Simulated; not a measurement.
# MgSn2O3: from a guess to a relaxed structure, part 3 of 3

The task: take a trial cell of MgSn2O3 to zero force and stress.

DFT PBE, scalar-relativistic, plane waves, PAW.

**4. Relaxation on the finer mesh**

The end of the coarse run is made exact in the group found at a tolerance of 0.06 Å and reduced to its primitive cell.

Contents of input.yaml:

```yaml
crystal:
  lattice:
    - [2.9506618557, 1.7035654167, 3.0219479847]
    - [-2.9506618557, 1.7035654167, 3.0219479847]
    - [0.0, -3.4071308333, 3.0219479847]
  atoms:
    - { symbol: Mg, position: [0.5, 0.5, 0.5] }
    - { symbol: Sn, position: [0.8156024598, 0.8156024598, 0.8156024598] }
    - { symbol: Sn, position: [0.1843975402, 0.1843975402, 0.1843975402] }
    - { symbol: O, position: [0.0, 0.5, 0.5] }
    - { symbol: O, position: [0.5, 0.0, 0.5] }
    - { symbol: O, position: [0.5, 0.5, 0.0] }
basis:
  ecutwfc: 420
kpoints:
  mp_grid: { grid: [12, 12, 12] }
hamiltonian:
  xc: pbe
scf:
  occupations: { method: gaussian, width: 0.02 }
output:
  forces: true
  stress: true
  eigenvalues: true
  write_density: true
  write_potential: true
  elf: true
  volumetric_format: npy
relax:
  adjacent_minimum: "off"
  f_tol: 0.01
  max_steps: 80
  cell: { stress_tol: 0.05 }
```

On the command line:

```sh
$ dft run input.yaml --threads 1 --pin off --max-ram 2560MiB --backend cpu --events-out ev --progress --plain --runs-dir out
```

What it wrote:

```text
Warning: RAYON_NUM_THREADS=1 ignored (pool sized by the plan → 1); use --threads N
Engine: dft, aarch64-unknown-linux-gnu
Pseudopotentials: kind: paw
Pseudopotential: Mg, paw, valence charge 10, recommended cutoff 420 eV (normal), Mg.paw
Pseudopotential: Sn, paw, valence charge 14, recommended cutoff 420 eV (normal), Sn.paw
Pseudopotential: O, paw, valence charge 6, recommended cutoff 420 eV (normal), O.paw
Functional definition: PBE
  parameter kappa = 0.804
  parameter beta = 0.06672455060314922
  exchange = pbe_x(kappa = kappa, mu = beta*pi^2/3)
  correlation = pbe_c(beta = beta)
Crystal: 6 atoms, lattice volume = 91.142 Å³
Basis set: ecut = 420 eV, 1781 PW (Γ), exchange–correlation on 64×64×64 points (8 copies of the dense FFT grid, shifted against one another)
Bands: 34, of which v1, the nominal top of the filled ones, is band 28 counted from 1 (27 counted from 0)
Symmetry: 12 space group operations
Space group: R-3m (ITA 166), of the structure as read, at distance tolerance 4.5e-5 Å
k-points: 189 of 1728
Non-local potential: Mg, projectors of the file, l = 0: 3, l = 1: 2, l = 2: 1
Non-local potential: Sn, projectors of the file, l = 0: 2, l = 1: 2, l = 2: 2, l = 3: 2
Non-local potential: O, projectors of the file, l = 0: 2, l = 1: 2, l = 2: 1
PAW form: soft (Blöchl's): semilocal exchange-correlation on the pseudo side does not see the compensation charge
PAW one-centre angular grid: Mg, 110 points (default); XC on 64 Gauss nodes
PAW one-centre angular grid: Sn, 590 points (default); XC on 64 Gauss nodes
PAW one-centre angular grid: O, 110 points (default); XC on 64 Gauss nodes
Initial density: superposition of atomic densities (neutral atoms: chi_scale 0, normalization atom), corrected by the library's trained network
Initial wavefunctions: pseudopotential atomic-orbital guess
Functional: x = pbe(κ = 0.804, μ = 0.2195149727645171), c = pbe(β = 0.06672455060314922)
SCF iter   1: F=—  HF=-15675.804856 eV  |F-HF|=—  |Δ(HF+E_count)|=         —  Δρ=3.54e-3  dr2=1.03e-2  ethr=1.77e-3  ⟨swp⟩=7.2  Hψ=28734  notcnv=0  defer=2
preconditioner: auto → Resta (q_TF=auto, 2.516 Å⁻¹)  ε∞=3.4  [insulator: Δε(μ)=0.335 eV  Ē_g=17.305 eV  σ=0.020 eV  W_gap=1.00  n_scr=20 (ndim 8)  ℏωp=26.9 eV  f_vac=0.000  D(μ)=0.00/eV (n_scr^D=0)  ε∞_Penn≈3.4]
SCF iter   2: F=—  HF=-15675.802273 eV  |F-HF|=—  |Δ(HF+E_count)|=   2.58e-3  Δρ=1.66e-3  dr2=2.28e-3  ethr=1.84e-5  ⟨swp⟩=2.1  Hψ=12961  notcnv=0  defer=289
SCF iter   3: F=—  HF=-15675.801832 eV  |F-HF|=—  |Δ(HF+E_count)|=   4.41e-4  Δρ=3.52e-4  dr2=1.85e-4  ethr=4.08e-6  ⟨swp⟩=2.6  Hψ=9074  notcnv=0  defer=289
SCF iter   4: F=—  HF=-15675.801802 eV  |F-HF|=—  |Δ(HF+E_count)|=   2.99e-5  Δρ=1.10e-4  dr2=8.17e-6  ethr=3.30e-7  ⟨swp⟩=2.1  Hψ=10068  notcnv=0  defer=289
SCF iter   5: F=—  HF=-15675.801645 eV  |F-HF|=—  |Δ(HF+E_count)|=   1.57e-4  Δρ=2.25e-5  dr2=4.26e-7  ethr=1.46e-8  ⟨swp⟩=2.0  Hψ=11039  notcnv=0  defer=289
SCF iter   6: F=-15675.801646 eV  HF=-15675.801646 eV  |F-HF|=1.95e-8  |Δ(HF+E_count)|=   2.28e-7  Δρ=6.33e-6  dr2=2.89e-8  ethr=1.79e-10  ⟨swp⟩=13.9  Hψ=51852  notcnv=0
SCF 1 converged in 6 iterations: F = -15675.801646 eV  dr2 = 2.89e-8
relax step   1: F+E_penalty+E_count = -15675.80164557 eV  Δ(F+E_penalty+E_count) = +0.000e0 eV  max|allowed force component| = 1.522e-2 eV/Å  Δτ_max = 0.0000 Å  P = -0.077 GPa  Ω = 91.142 Å³  (6 SCF iters, dr2 threshold 1.00e-7 eV, accepted)
Crystal: 6 atoms, lattice volume = 91.110 Å³
Initial density: handed on by an earlier stage of this run
Initial wavefunctions: those handed on with the density
iter 1 solved again at ethr=6.98e-9 eV; its pass at ethr=3.10e-3 eV (dr2=3.91e-6 eV) is discarded
SCF iter   1: F=—  HF=-15675.801909 eV  |F-HF|=—  |Δ(HF+E_count)|=         —  Δρ=8.50e-5  dr2=3.74e-6  ethr=6.98e-9  ⟨swp⟩=3.0  Hψ=33375  notcnv=0
preconditioner: auto → Resta (q_TF=auto, 2.516 Å⁻¹)  ε∞=3.4  [insulator: Δε(μ)=0.342 eV  Ē_g=17.287 eV  σ=0.020 eV  W_gap=1.00  n_scr=20 (ndim 8)  ℏωp=27.0 eV  f_vac=0.000  D(μ)=0.00/eV (n_scr^D=0)  ε∞_Penn≈3.4]
SCF iter   2: F=—  HF=-15675.801752 eV  |F-HF|=—  |Δ(HF+E_count)|=   1.57e-4  Δρ=3.87e-5  dr2=8.93e-7  ethr=6.68e-9  ⟨swp⟩=2.0  Hψ=11637  notcnv=0
SCF iter   3: F=—  HF=-15675.801752 eV  |F-HF|=—  |Δ(HF+E_count)|=   6.59e-8  Δρ=9.08e-6  dr2=7.97e-8  ethr=1.59e-9  ⟨swp⟩=2.0  Hψ=11718  notcnv=0
iter 4 did not close the SCF: its close was put off for the readings that it lacked (scf_convergence_deferred on its scf_iter line)
SCF iter   4: F=-15675.801752 eV  HF=-15675.801752 eV  |F-HF|=1.36e-9  |Δ(HF+E_count)|=   3.56e-9  Δρ=2.00e-6  dr2=2.66e-9  ethr=1.42e-10  ⟨swp⟩=2.0  Hψ=11336  notcnv=0
iter 5 did not close the SCF: its close was put off for the readings that it lacked (scf_convergence_deferred on its scf_iter line)
SCF iter   5: F=-15675.801752 eV  HF=-15675.801752 eV  |F-HF|=1.09e-10  |Δ(HF+E_count)|=   1.63e-9  Δρ=5.16e-7  dr2=1.67e-10  ethr=4.75e-12  ⟨swp⟩=2.0  Hψ=11627  notcnv=0
SCF iter   6: F=-15675.801752 eV  HF=-15675.801752 eV  |F-HF|=3.64e-12  |Δ(HF+E_count)|=  1.35e-10  Δρ=8.53e-8  dr2=6.03e-12  ethr=1.00e-12  ⟨swp⟩=5.1  Hψ=33280  notcnv=0
SCF 2 converged in 6 iterations: F = -15675.801752 eV  dr2 = 6.03e-12
relax step   2: F+E_penalty+E_count = -15675.80175178 eV  Δ(F+E_penalty+E_count) = -1.062e-4 eV  max|allowed force component| = 3.311e-3 eV/Å  Δτ_max = 0.0004 Å  P = -0.007 GPa  Ω = 91.110 Å³  energy of the carried Pulay correction = +9.409e-5 eV  (6 SCF iters, accepted)
Crystal: 6 atoms, lattice volume = 91.093 Å³
iter 1 solved again at ethr=8.28e-10 eV; its pass at ethr=3.10e-3 eV (dr2=4.64e-7 eV) is discarded
SCF iter   1: F=—  HF=-15675.801970 eV  |F-HF|=—  |Δ(HF+E_count)|=         —  Δρ=4.13e-5  dr2=7.37e-7  ethr=8.28e-10  ⟨swp⟩=3.0  Hψ=35146  notcnv=0
preconditioner: auto → Resta (q_TF=auto, 2.516 Å⁻¹)  ε∞=3.4  [insulator: Δε(μ)=0.341 eV  Ē_g=17.287 eV  σ=0.020 eV  W_gap=1.00  n_scr=20 (ndim 8)  ℏωp=27.0 eV  f_vac=0.000  D(μ)=0.00/eV (n_scr^D=0)  ε∞_Penn≈3.4]
SCF iter   2: F=—  HF=-15675.801812 eV  |F-HF|=—  |Δ(HF+E_count)|=   1.58e-4  Δρ=2.11e-5  dr2=2.07e-7  ethr=8.28e-10  ⟨swp⟩=2.0  Hψ=11718  notcnv=0
SCF iter   3: F=—  HF=-15675.801812 eV  |F-HF|=—  |Δ(HF+E_count)|=   2.85e-8  Δρ=5.95e-6  dr2=2.26e-8  ethr=3.70e-10  ⟨swp⟩=2.6  Hψ=10012  notcnv=0
iter 4 did not close the SCF: its close was put off for the readings that it lacked (scf_convergence_deferred on its scf_iter line)
SCF iter   4: F=-15675.801812 eV  HF=-15675.801812 eV  |F-HF|=1.96e-10  |Δ(HF+E_count)|=  2.47e-10  Δρ=2.28e-6  dr2=2.74e-9  ethr=4.04e-11  ⟨swp⟩=2.3  Hψ=10550  notcnv=0
iter 5 did not close the SCF: its close was put off for the readings that it lacked (scf_convergence_deferred on its scf_iter line)
SCF iter   5: F=-15675.801812 eV  HF=-15675.801812 eV  |F-HF|=3.64e-12  |Δ(HF+E_count)|=   1.06e-9  Δρ=3.06e-7  dr2=8.65e-11  ethr=4.89e-12  ⟨swp⟩=2.0  Hψ=11713  notcnv=0
SCF iter   6: F=-15675.801812 eV  HF=-15675.801812 eV  |F-HF|=7.28e-12  |Δ(HF+E_count)|=  1.09e-11  Δρ=7.77e-8  dr2=4.26e-12  ethr=1.00e-12  ⟨swp⟩=5.5  Hψ=30893  notcnv=0
SCF 3 converged in 6 iterations: F = -15675.801812 eV  dr2 = 4.26e-12
relax step   3: F+E_penalty+E_count = -15675.80181246 eV  Δ(F+E_penalty+E_count) = -6.068e-5 eV  max|allowed force component| = 1.038e-3 eV/Å  Δτ_max = 0.0002 Å  P = +0.005 GPa  Ω = 91.093 Å³  energy of the carried Pulay correction = +1.454e-4 eV  (6 SCF iters, accepted)
Initial wavefunctions: pseudopotential atomic-orbital guess (no wavefunctions were taken with the density)
iter 1 solved again at ethr=4.17e-8 eV; its pass at ethr=3.10e-3 eV (dr2=2.33e-5 eV) is discarded
SCF iter   1: F=—  HF=-15675.801818 eV  |F-HF|=—  |Δ(HF+E_count)|=         —  Δρ=6.81e-6  dr2=1.59e-8  ethr=4.17e-8  ⟨swp⟩=3.9  Hψ=48277  notcnv=0
SCF iter   2: F=—  HF=-15675.801661 eV  |F-HF|=—  |Δ(HF+E_count)|=   1.58e-4  Δρ=4.20e-6  dr2=5.86e-9  ethr=2.84e-11  ⟨swp⟩=3.1  Hψ=16765  notcnv=0
SCF iter   3: F=—  HF=-15675.801661 eV  |F-HF|=—  |Δ(HF+E_count)|=  1.07e-10  Δρ=2.68e-6  dr2=2.12e-9  ethr=1.05e-11  ⟨swp⟩=2.0  Hψ=7628  notcnv=0
SCF iter   4: F=—  HF=-15675.801661 eV  |F-HF|=—  |Δ(HF+E_count)|=   1.55e-9  Δρ=3.94e-7  dr2=7.32e-11  ethr=3.79e-12  ⟨swp⟩=2.0  Hψ=11718  notcnv=0
iter 5 did not close the SCF: its close was put off for the readings that it lacked (scf_convergence_deferred on its scf_iter line)
SCF iter   5: F=-15675.801661 eV  HF=-15675.801661 eV  |F-HF|=5.46e-12  |Δ(HF+E_count)|=  4.55e-11  Δρ=1.79e-7  dr2=1.99e-11  ethr=1.00e-12  ⟨swp⟩=1.0  Hψ=6426  notcnv=0
SCF iter   6: F=-15675.801661 eV  HF=-15675.801661 eV  |F-HF|=7.28e-12  |Δ(HF+E_count)|=  5.46e-12  Δρ=9.09e-8  dr2=5.50e-12  ethr=1.00e-12  ⟨swp⟩=5.0  Hψ=28067  notcnv=0
SCF 4 converged in 6 iterations: F = -15675.801661 eV  dr2 = 5.50e-12
relax step   4: F+E_penalty+E_count = -15675.80166052 eV  Δ(F+E_penalty+E_count) = +1.519e-4 eV  max|allowed force component| = 1.049e-3 eV/Å  Δτ_max = 0.0000 Å  P = +0.003 GPa  Ω = 91.093 Å³  stress off target by 1.58e-2 GPa  SCF on the basis re-selected at this cell (its energy is not comparable with the rows above)  (6 SCF iters)
basis re-selected at this cell: Δ(F+E_penalty+E_count) = +1.519e-4 eV, ΔP = -0.002 GPa vs the last step (what re-selecting the basis moved, of the pressure what is left beyond the Pulay correction that the steps carried, after the strain that the cell walked since its last selection, with what the two solves' SCF thresholds leave and, on support functions, any second-order correction that the steps lacked; it is no measure of the basis error at this ecutwfc). This SCF's stress stands 1.58e-2 GPa from its target on what of the cell is left free (relax.cell.stress_tol is 5.00e-2 GPa) and its largest allowed force component is 1.05e-3 eV/Å (relax.f_tol is 1.00e-2 eV/Å): within both
SCF converged after 6 iterations
Free energy (F): -15675.801661 eV
Harris-Foulkes:  -15675.801661 eV  (|F-HF|=7.28e-12)
Internal energy: -15675.801661 eV  (E = F + TS)
E sigma→0 (E₀):  -15675.801661 eV
Fermi energy:    10.183135 eV
--- Per-component energies (eV) ---
  E_band       = -502.661292
  E_kinetic    = 973.524471
  E_local      = -4168.755406  (includes V_loc(G=0)·N_el)
  E_nonlocal   = 174.163294
  E_hartree    = 1936.864103
  E_xc         = -1017.605105
  E_vxc        = -514.282259  (∫ρ·V_xc dr)
  E_paw        = -9036.245462  (= ΣΔE_a)
  E_vpaw       = -841.046845  (= ΣTr[D̂ρ^β])
  E_aug_tail   = 0.007237  (compensation charges beyond the density's cutoff)
  E_ewald      = -4537.754793
  E_smearing   = -0.000000  (= −TS)
  E_closure    = -0.000000  (closes the sum)
  Σ components = -15675.801661   (vs F -15675.801661, Δ=0.00e0)
--- Forces (eV/Å), atoms counted from 1 ---
  atom   1  Mg    -0.00000000     0.00000000     0.00000000
  atom   2  Sn     0.00000000     0.00000000     0.00104901
  atom   3  Sn    -0.00000000    -0.00000000    -0.00104901
  atom   4  O      0.00000000     0.00000000     0.00000000
  atom   5  O      0.00000000     0.00000000     0.00000000
  atom   6  O      0.00000000    -0.00000000    -0.00000000
  max |Σ_I F_I| component: 1.85e-17 eV/Å
--- Stress (GPa, compression-positive) ---
        0.011656      -0.000000      -0.000000
       -0.000000       0.011656      -0.000000
       -0.000000      -0.000000      -0.015808
  P = ⅓ Tr σ = 0.0025 GPa (0.025 kbar)
--- Band table (eV; the first three rows and the last of 189) ---
  k-point 0: bands = ["-66.3804", "-33.1387", "-33.1344", "-33.1344", "-12.0642", "-12.0642", "-11.8602", "-11.8602", "-11.8418", "-11.8234", "-11.8234", "-11.8085", "-11.8085", "-11.7270", "-9.5318", "-8.0030", "-8.0030", "0.9827", "3.1389", "4.7504", "4.7504", "5.3949", "5.3949", "5.6219", "7.0257", "7.0257", "7.3330", "10.0131", "10.3540", "10.3540", "11.9470", "13.4696", "15.1595", "15.1595"]
  k-point 1: bands = ["-66.3804", "-33.1387", "-33.1344", "-33.1344", "-12.0661", "-12.0618", "-11.8680", "-11.8649", "-11.8386", "-11.8224", "-11.8221", "-11.8074", "-11.8046", "-11.7275", "-9.5095", "-8.0278", "-7.9980", "1.0064", "3.1069", "4.7321", "4.8006", "5.3371", "5.3889", "5.6231", "7.0026", "7.0108", "7.3038", "9.5598", "10.4853", "10.7762", "12.0966", "13.5535", "15.1144", "15.1269"]
  k-point 2: bands = ["-66.3804", "-33.1387", "-33.1344", "-33.1344", "-12.0714", "-12.0545", "-11.8846", "-11.8755", "-11.8349", "-11.8196", "-11.8190", "-11.8040", "-11.7969", "-11.7288", "-9.4447", "-8.0996", "-7.9845", "1.0708", "3.0416", "4.6680", "4.9007", "5.1660", "5.3957", "5.6525", "6.9504", "6.9551", "7.2414", "9.0026", "10.8446", "11.2845", "12.4095", "13.8253", "14.9827", "15.1023"]
  k-point 188: bands = ["-66.3804", "-33.1394", "-33.1348", "-33.1348", "-12.0891", "-12.0891", "-11.8911", "-11.8911", "-11.8009", "-11.7981", "-11.7981", "-11.7921", "-11.7921", "-11.7830", "-9.1170", "-8.0263", "-8.0263", "0.0274", "3.0856", "3.7356", "3.7356", "4.8356", "6.3265", "6.3265", "6.8901", "6.8901", "7.6490", "9.4512", "11.1936", "12.9757", "12.9757", "13.1043", "13.1043", "17.1768"]
--- Relaxed structure (3 steps of the walk, 3 accepted, 1 SCFs on fresh bases) ---
  F+E_penalty+E_count = -15675.80166052 eV   max|allowed force component| = 1.049e-3 eV/Å   (the final SCF, on the basis selected at the relaxed cell)
  cell:  # Å, volume = 91.0927 Å³
    - [2.9502505881810985, 1.703327971279871, 3.0211681854506938]
    - [-2.9502505881810985, 1.703327971279871, 3.0211681854506938]
    - [7.966783333460966e-35, -3.406655942509755, 3.0211681854788766]
  atoms:
    - { symbol: Mg, position: [0.5, 0.5, 0.49999999999999994] }
    - { symbol: Sn, position: [0.8155378665101788, 0.8155378665101788, 0.8155378665101786] }
    - { symbol: Sn, position: [0.18446213348982132, 0.18446213348982132, 0.1844621334898213] }
    - { symbol: O, position: [1.1102230246251565e-16, 0.5, 0.5] }
    - { symbol: O, position: [0.5, 1.1102230246251565e-16, 0.5] }
    - { symbol: O, position: [0.5, 0.5, 0.0] }
```

Wall time 2.6 min (1 thread of Arm Neoverse V1, shared host); peak memory 0.67 GiB.

The steps of the relaxation:

```
step  E - E(step 1) (eV/cell)  largest force component (eV/Å)  pressure (GPa)  volume (Å³)
   1                   0.0000                          0.0152           -0.08        91.14
   2                  -0.0001                          0.0033           -0.01        91.11
   3                  -0.0002                          0.0010            0.00        91.09
   4                   0.0000                          0.0010            0.00        91.09
```

Step 1 is the start. Step 4 repeats the geometry before it on a plane-wave basis chosen anew for that cell, so its energy need not be comparable with the rows above.

Lengths and angles in the start's conventional setting:

|  | before | after | change |
| --- | --- | --- | --- |
| a (Å) | 5.901 | 5.901 | 0.0 % |
| b (Å) | 5.901 | 5.901 | 0.0 % |
| c (Å) | 9.066 | 9.064 | 0.0 % |
| volume (Å³/atom) | 15.19 | 15.18 | -0.1 % |
| shortest distance (Å) | 2.174 | 2.173 | 0.0 % |
| space group (0.01 Å) | R-3m | R-3m | same |

The run keeps the 12 symmetry operations of the start, so it could not have lowered the symmetry.

The maps below are laid out on this run's own conventional cell (a, b, c = 5.901, 5.901, 9.064 Å).

Density in a lattice plane of the grid's cell (edges 5.90 and 9.06 Å, at 0.000 of the third edge), which holds Mg and Sn and O.

Ten even steps from '0' (0.05 e/Å³) to '9' (26.02 e/Å³):
```
0000000010000000
0000000000000000
3200000000000002
5200000000000002
1000000000000000
0000000000000000
0000000000000000
0000000000000000
2000000000000000
9400000000000004
2000000000000000
0000000000000000
0000000000000000
0000000000000000
1000000000000000
5200000000000002
3200000000000002
0000000000000000
0000000010000000
0000000121000000
```
Columns run along the first of these edges and rows up along the second, over one cell in 16 and 20 even steps from the bottom left corner. Atoms in the plane (fractional): Mg at (1.00, 0.50), Sn at (0.00, 0.82), Sn at (0.00, 0.18), O at (0.50, 0.00).

ELF in the same plane.

Values, 12 rows by 8 columns:
```
0.43 0.48 0.10 0.49 0.76 0.49 0.10 0.48
0.00 0.30 0.19 0.07 0.13 0.07 0.19 0.30
0.14 0.21 0.31 0.14 0.04 0.14 0.31 0.21
0.12 0.31 0.74 0.43 0.03 0.43 0.74 0.31
0.14 0.09 0.46 0.13 0.07 0.13 0.46 0.09
0.17 0.18 0.05 0.09 0.16 0.09 0.05 0.18
0.14 0.09 0.46 0.13 0.07 0.13 0.46 0.09
0.12 0.31 0.74 0.43 0.03 0.43 0.74 0.31
0.14 0.21 0.31 0.14 0.04 0.14 0.31 0.21
0.00 0.30 0.19 0.07 0.13 0.07 0.19 0.30
0.43 0.48 0.10 0.49 0.76 0.49 0.10 0.48
0.32 0.17 0.08 0.81 0.24 0.81 0.08 0.17
```
Columns run along the first of these edges and rows up along the second, over one cell in 8 and 12 even steps from the bottom left corner. Atoms in the plane (fractional): Mg at (1.00, 0.50), Sn at (0.00, 0.82), Sn at (0.00, 0.18), O at (0.50, 0.00).

Both are smooth fields of the valence electrons: close to the nuclei they are not physical.

Maxima of ELF outside the ion cores: 0.84 in the shell around O, 0.6 Å from O; 0.52 beside Sn, off the lines to its neighbours, 1.3 Å from Sn.

**5. Changed: xc_grid 1, mixing.algorithm anderson, mixing.beta 0.05, mixing.ndim 4**

Contents of input.yaml:

```yaml
crystal:
  lattice:
    - [2.9502505882, 1.7033279713, 3.0211681855]
    - [-2.9502505882, 1.7033279713, 3.0211681855]
    - [0.0, -3.4066559425, 3.0211681855]
  atoms:
    - { symbol: Mg, position: [0.5, 0.5, 0.5] }
    - { symbol: Sn, position: [0.8155378665, 0.8155378665, 0.8155378665] }
    - { symbol: Sn, position: [0.1844621335, 0.1844621335, 0.1844621335] }
    - { symbol: O, position: [0.0, 0.5, 0.5] }
    - { symbol: O, position: [0.5, 0.0, 0.5] }
    - { symbol: O, position: [0.5, 0.5, 0.0] }
basis:
  ecutwfc: 420
  xc_grid: 1
kpoints:
  mp_grid: { grid: [12, 12, 12] }
hamiltonian:
  xc: pbe
scf:
  occupations: { method: gaussian, width: 0.02 }
  mixing: { algorithm: anderson, beta: 0.05, ndim: 4 }
output:
  forces: true
  eigenvalues: true
  stress: true
```

On the command line:

```sh
$ dft run input.yaml --threads 1 --pin off --max-ram 2560MiB --backend cpu --events-out ev --progress --plain --runs-dir out
```

What it wrote, shortened:

```text
Warning: RAYON_NUM_THREADS=1 ignored (pool sized by the plan → 1); use --threads N
[...]
[... 5 set-up lines as earlier in the session ...]
[...]
Crystal: 6 atoms, lattice volume = 91.093 Å³
[...]
  atom   3  Sn     0.00000000    -0.00000000    -0.00100171
  atom   4  O      0.00000000    -0.00000000     0.00000000
  atom   5  O      0.00000000     0.00000000     0.00000000
  atom   6  O      0.00000000     0.00000000     0.00000000
[...]
--- Stress (GPa, compression-positive) ---
        0.009391      -0.000000      -0.000000
       -0.000000       0.009391      -0.000000
        0.000000      -0.000000      -0.012463
  P = ⅓ Tr σ = 0.0021 GPa (0.021 kbar)
--- Band table (eV; the first three rows and the last of 189) ---
[...]
```

It took 46 s on 1 thread of Arm Neoverse V1, shared host; peak memory 0.62 GiB.

```csv
run,ending,energy change,pressure (GPa),gap (eV),force (eV/Å),cycles,time
step 4,converged,0,0.0,0.34,0.00,-,2.6 min
variant,converged,0.0 meV/atom,0.0,0.34,0.00,13,46 s
```

Changing the numerical grids and mixing hardly moves the energy: 0.0 meV/atom.

**6. Outcome**

What follows sums up all 3 parts. Changes of volume or cell count from the first structure of part 1.

```
                                                                       quantity                                                                       value
                                         symmetry at the end (tolerance 0.02 Å)                                                  space group R-3m (No. 166)
                                                              conventional cell  a = 5.901 Å, b = 5.901 Å, c = 9.064 Å, α = 90.00°, β = 90.00°, γ = 120.00°
                                                                         volume                                                               15.18 Å³/atom
energy over the elements (uncorrected; H, N, O, F and Cl as molecules), grey Sn                                                               -1.44 eV/atom
                                                                gap on the mesh                                                                     0.34 eV
```

**Reading.** The space group R-3m (No. 166) is kept, and the volume per atom shrinks by 12.2 % from the first guess. A negative formation energy is needed for stability but isn't enough; other structures and compounds were not set against it here. No finished test with a distortion of lower symmetry is shown, so the end may be a saddle point.
